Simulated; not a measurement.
# CaPb3: stress in a strained cell

Aim: deform CaPb3 (zz strain of +2 %) and compute stress, forces and field gradients with LAPW, PAW and all-electron datasets made for the crystal.

Computed with an electronic-structure code (DFT LDA, scalar-relativistic, unless a step's input says otherwise).

### 1 Starting point

It takes space group Pm-3m (No. 221, cubic). The conventional cell has a = 4.891 Å, b = 4.891 Å, c = 4.891 Å, α = 90.00°, β = 90.00°, γ = 90.00°. Ca (site symmetry m-3m) has 12 Pb at 3.46 Å in its first shell of neighbours. Pb (site symmetry 4/mmm) has 4 Ca at 3.46 Å and 8 Pb at 3.46 Å in its first shell of neighbours.

Structure file:

```cif
data_structure
_symmetry_space_group_name_H-M 'P 1'
_symmetry_Int_Tables_number 1
_cell_length_a 4.8910
_cell_length_b 4.8910
_cell_length_c 4.8910
_cell_angle_alpha 90.000
_cell_angle_beta 90.000
_cell_angle_gamma 90.000
_cell_volume 117.00
loop_
_atom_site_label
_atom_site_type_symbol
_atom_site_fract_x
_atom_site_fract_y
_atom_site_fract_z
_atom_site_occupancy
Ca1 Ca 0.00000 0.00000 0.00000 1
Pb1 Pb 0.00000 0.50000 0.50000 1
Pb2 Pb 0.50000 0.00000 0.50000 1
Pb3 Pb 0.50000 0.50000 0.00000 1
```

Atoms are numbered in the order of the input: Ca1, Pb2, Pb3, Pb4.

### 2 The deformed structure

Space group Pm-3m before, P4/mmm after.

### 3 LAPW, all electrons

File input.yaml:

```yaml
crystal:
  lattice:
    - [4.891, 0.0, 0.0]
    - [0.0, 4.891, 0.0]
    - [0.0, 0.0, 4.98882]
  atoms:
    - { symbol: Ca, position: [0.0, 0.0, 0.0] }
    - { symbol: Pb, position: [0.0, 0.5, 0.5] }
    - { symbol: Pb, position: [0.5, 0.0, 0.5] }
    - { symbol: Pb, position: [0.5, 0.5, 0.0] }
kpoints:
  mp_grid: { grid: [7, 7, 7] }
  band_path:
    path:
      - [0.0, 0.0, 0.0]
      - [0.0, 0.5, 0.0]
      - [0.5, 0.5, 0.0]
      - [0.0, 0.0, 0.0]
      - [0.0, 0.0, 0.5]
      - [0.0, 0.5, 0.5]
      - [0.5, 0.5, 0.5]
      - [0.0, 0.0, 0.5]
      - [0.0, 0.5, 0.0]
    npoints: 5
scf:
  occupations: { method: fermi_dirac, width: 0.03 }
hamiltonian:
  xc: lda
  pseudopotentials: { kind: all_electron, lapw: { basis_error: 0.001 } }
output:
  forces: true
  stress: true
  eigenvalues: true
```

The run is started by

```bash
$ dft run input.yaml --threads 1 --pin off --max-ram 4096MiB --backend cpu --events-out ev --progress --plain --runs-dir out
```

The log of the run (excerpt; [...] marks lines left out):

```text
LAPW: plane waves up to 6.465 Å⁻¹, error target 1.0e-3 eV per atom; small_component_spin mean_spin; Ca in spheres of 1.729 Å, 10 of its electrons in bands, Dirac shells []; Pb in spheres of 1.729 Å, 36 of its electrons in bands, Dirac shells []
[...]
Pseudopotentials: kind: all_electron
Pseudopotential: Ca, LAPW, valence charge 10, Koelling and Harmon's equation, gaussian nucleus
Pseudopotential: Pb, LAPW, valence charge 36, Koelling and Harmon's equation, gaussian nucleus
Functional definition: SPW92
[...]
Crystal: 4 atoms, lattice volume = 119.342 Å³
Basis set: ecut = 159.24584142598553 eV, 523 PW (Γ), exchange–correlation at level 2
Bands: 71, of which v1, the nominal top of the filled ones, is band 59 counted from 1 (58 counted from 0)
Symmetry: 16 space group operations
Space group: P4/mmm (ITA 123), of the structure as read, at distance tolerance 4.9e-5 Å
k-points: 40 of 343
[...]
SCF iter   1: F=—  HF=-1721760.168307 eV  |F-HF|=—  |Δ(HF+E_count)|=         —  Δρ=5.07e-3  dr2=7.96e-2  ethr=6.73e-5  ⟨swp⟩=3.0  Hψ=18029  notcnv=0
[...]
SCF iter  12: F=-1721760.062827 eV  HF=-1721760.062827 eV  |F-HF|=1.51e-8  |Δ(HF+E_count)|=   9.27e-8  Δρ=1.89e-6  dr2=1.51e-8  ethr=2.45e-10  ⟨swp⟩=2.0  Hψ=8597  notcnv=0
[...]
NSCF: frozen V_eff on 41 k-points
SCF converged after 12 iterations
Free energy (F): -1721760.062827 eV
[...]
E sigma→0 (E₀):  -1721760.059298 eV
Entropy (-TS):   -0.007056 eV (-1.764 meV/atom)
Fermi energy:    13.642690 eV
[...]
--- Forces (eV/Å), atoms counted from 1 ---
  atom   1  Ca    -0.00000000    -0.00000000     0.00000000
  atom   2  Pb     0.00000000     0.00000000     0.00000000
  atom   3  Pb    -0.00000000     0.00000000     0.00000000
  atom   4  Pb     0.00000000     0.00000000     0.00000000
[...]
--- Stress (GPa, compression-positive) ---
       -2.900860       0.000000       0.000000
        0.000000      -2.900860       0.000000
        0.000000       0.000000      -3.375502
  P = ⅓ Tr σ = -3.0591 GPa (-30.591 kbar)
--- Band table (eV; the first three rows and the last of 40) ---
[...]
```

Wall time 1.7 min (1 thread of Arm Neoverse V1, shared host); peak memory 0.57 GiB.

Read from it: pressure -3.06 GPa; no gap.

### 4 PAW with frozen cores

File input.yaml:

```yaml
crystal:
  lattice:
    - [4.891, 0.0, 0.0]
    - [0.0, 4.891, 0.0]
    - [0.0, 0.0, 4.98882]
  atoms:
    - { symbol: Ca, position: [0.0, 0.0, 0.0] }
    - { symbol: Pb, position: [0.0, 0.5, 0.5] }
    - { symbol: Pb, position: [0.5, 0.0, 0.5] }
    - { symbol: Pb, position: [0.5, 0.5, 0.0] }
kpoints:
  mp_grid: { grid: [7, 7, 7] }
scf:
  occupations: { method: fermi_dirac, width: 0.03 }
hamiltonian:
  xc: lda
  pseudopotentials: { kind: paw }
output:
  forces: true
  stress: true
  eigenvalues: true
  efg: { contact_densities: true }
```

The run is started by

```bash
$ dft run input.yaml --threads 1 --pin off --max-ram 4096MiB --backend cpu --events-out ev --progress --plain --runs-dir out
```

The log of the run (excerpt; [...] marks lines left out):

```text
Pb: output.efg is read without spin–orbit coupling, which moves field gradients at and beside such atoms by some per cent and up to a factor of two; PAW files take it under magnetization.noncollinear and magnetization.spin_orbit
[...]
Pseudopotentials: kind: paw
Pseudopotential: Ca, paw, valence charge 10, recommended cutoff 420 eV (normal)
Pseudopotential: Pb, paw, valence charge 14, recommended cutoff 420 eV (normal)
[... 1 set-up line as earlier in the session ...]
[...]
Crystal: 4 atoms, lattice volume = 119.342 Å³
Basis set: ecut = 420 eV, 2357 PW (Γ)
Bands: 32, of which v1, the nominal top of the filled ones, is band 26 counted from 1 (25 counted from 0)
[... 2 set-up lines as earlier in the session ...]
k-points: 40 of 343
[...]
--- Stress (GPa, compression-positive) ---
       -2.901119       0.000000       0.000000
        0.000000      -2.901119       0.000000
        0.000000       0.000000      -3.377304
  P = ⅓ Tr σ = -3.0598 GPa (-30.598 kbar)
--- PAW observables at the nuclei: V_zz in 10²¹ V/m², potentials from the cell's mean, atoms counted from 1 ---
  atom   1  Ca V_zz =    +0.046089   η = 0.0000   by run symmetry: allowed
            electrostatic potential = -2218.440466 V   contact ρ = 40969.238845 e/Å³
  atom   2  Pb V_zz =   +23.263362   η = 0.0262   by run symmetry: allowed
            electrostatic potential = -17480.316261 V   contact ρ = 16468993.470619 e/Å³
  atom   3  Pb V_zz =   +23.263362   η = 0.0262   by run symmetry: allowed
            electrostatic potential = -17480.316261 V   contact ρ = 16468993.470619 e/Å³
  atom   4  Pb V_zz =   +25.647386   η = 0.0000   by run symmetry: allowed
            electrostatic potential = -17480.303742 V   contact ρ = 16468990.000955 e/Å³
--- Band table (eV; the first three rows and the last of 40) ---
[...]
```

It took 13 s on 1 thread of Arm Neoverse V1, shared host; peak memory 0.46 GiB.

This run gives: pressure -3.06 GPa; no gap; Vzz Ca1 0.05 (η = 0.00), Pb2 23.26 (η = 0.03), Pb4 25.65 (η = 0.00) (10²¹ V/m²).

### 5 All-electron PAW on datasets made for the crystal

Changes to input.yaml since step 4:

```diff
@@ -16,3 +16,3 @@
   xc: lda
-  pseudopotentials: { kind: paw }
+  pseudopotentials: { kind: all_electron, datasets: crystal }
 output:
```

The run is started by

```bash
$ dft run input.yaml --threads 1 --pin off --max-ram 4096MiB --backend cpu --events-out ev --progress --plain --runs-dir out
```

The log of the run (excerpt; [...] marks lines left out):

```text
[...]
Pb: output.efg is read without spin–orbit coupling, which moves field gradients at and beside such atoms by some per cent and up to a factor of two; PAW files take it under magnetization.noncollinear and magnetization.spin_orbit
[...]
[... 1 set-up line as earlier in the session ...]
Pseudopotential: Ca, paw, valence charge 10, recommended cutoff 260 eV (normal), Koelling and Harmon's equation, gaussian nucleus
Pseudopotential: Pb, paw, valence charge 14, recommended cutoff 260 eV (normal), Koelling and Harmon's equation, gaussian nucleus
[... 1 set-up line as earlier in the session ...]
[...]
Crystal: 4 atoms, lattice volume = 119.342 Å³
Basis set: ecut = 260 eV, 1157 PW (Γ)
Bands: 32, of which v1, the nominal top of the filled ones, is band 26 counted from 1 (25 counted from 0)
[... 2 set-up lines as earlier in the session ...]
[...]
--- Stress (GPa, compression-positive) ---
       -2.901693       0.000000       0.000000
        0.000000      -2.901693       0.000000
        0.000000       0.000000      -3.376581
  P = ⅓ Tr σ = -3.0600 GPa (-30.600 kbar)
--- PAW observables at the nuclei: V_zz in 10²¹ V/m², potentials from the cell's mean, atoms counted from 1 ---
  atom   1  Ca V_zz =    +0.047114   η = 0.0000   by run symmetry: allowed
            electrostatic potential = -2215.405070 V   contact ρ = 41012.849036 e/Å³
  atom   2  Pb V_zz =   +23.154528   η = 0.0277   by run symmetry: allowed
            electrostatic potential = -17473.578180 V   contact ρ = 16457213.327192 e/Å³
  atom   3  Pb V_zz =   +23.154528   η = 0.0277   by run symmetry: allowed
            electrostatic potential = -17473.578180 V   contact ρ = 16457213.327194 e/Å³
  atom   4  Pb V_zz =   +25.507491   η = 0.0000   by run symmetry: allowed
            electrostatic potential = -17473.566318 V   contact ρ = 16457209.883499 e/Å³
--- Band table (eV; the first three rows and the last of 40) ---
[...]
```

Wall time 22 s (1 thread of Arm Neoverse V1, shared host); peak memory 0.6 GiB.

Read from it: pressure -3.06 GPa; no gap; Vzz Ca1 0.05 (η = 0.00), Pb2 23.15 (η = 0.03), Pb4 25.51 (η = 0.00) (10²¹ V/m²).

### 6 Stress and forces compared

Stress (GPa, compression positive):

| method | xx | yy | zz | yz | xz | xy |
| --- | --- | --- | --- | --- | --- | --- |
| LAPW | -2.90 | -2.90 | -3.38 | 0.00 | 0.00 | 0.00 |
| PAW | -2.90 | -2.90 | -3.38 | 0.00 | 0.00 | 0.00 |
| crystal datasets | -2.90 | -2.90 | -3.38 | 0.00 | 0.00 | 0.00 |

```
          method  pressure (GPa)  Vzz Ca1 (10²¹ V/m²)  Vzz Pb2 (10²¹ V/m²)  Vzz Pb4 (10²¹ V/m²)  SCF cycles, by the record's count
            LAPW           -3.06                    –                    –                    –                                 12
             PAW           -3.06                 0.05                23.26                25.65                                  7
crystal datasets           -3.06                 0.05                23.15                25.51                                  9
```

### 7 Outcome

```
                                 quantity                                              value
                                 pressure  LAPW -3.06, PAW -3.06, crystal datasets -3.06 GPa
largest shear or deviatoric stress (LAPW)                                           0.32 GPa
```

What this shows: The largest part of the stress beyond the pressure is 0.32 GPa in size, in the zz component; the atoms are carried along and not relaxed. No run of the undeformed cell stands beside it, so pressure and stress hold what the given cell had before the change, as far as its symmetry allows. PAW: stress within 0.01 GPa of LAPW. Crystal datasets: stress within 0.01 GPa of LAPW. Spin-orbit coupling is left out, though the cell holds Pb; in elements this heavy it can shift bands and gaps by tenths of an eV.
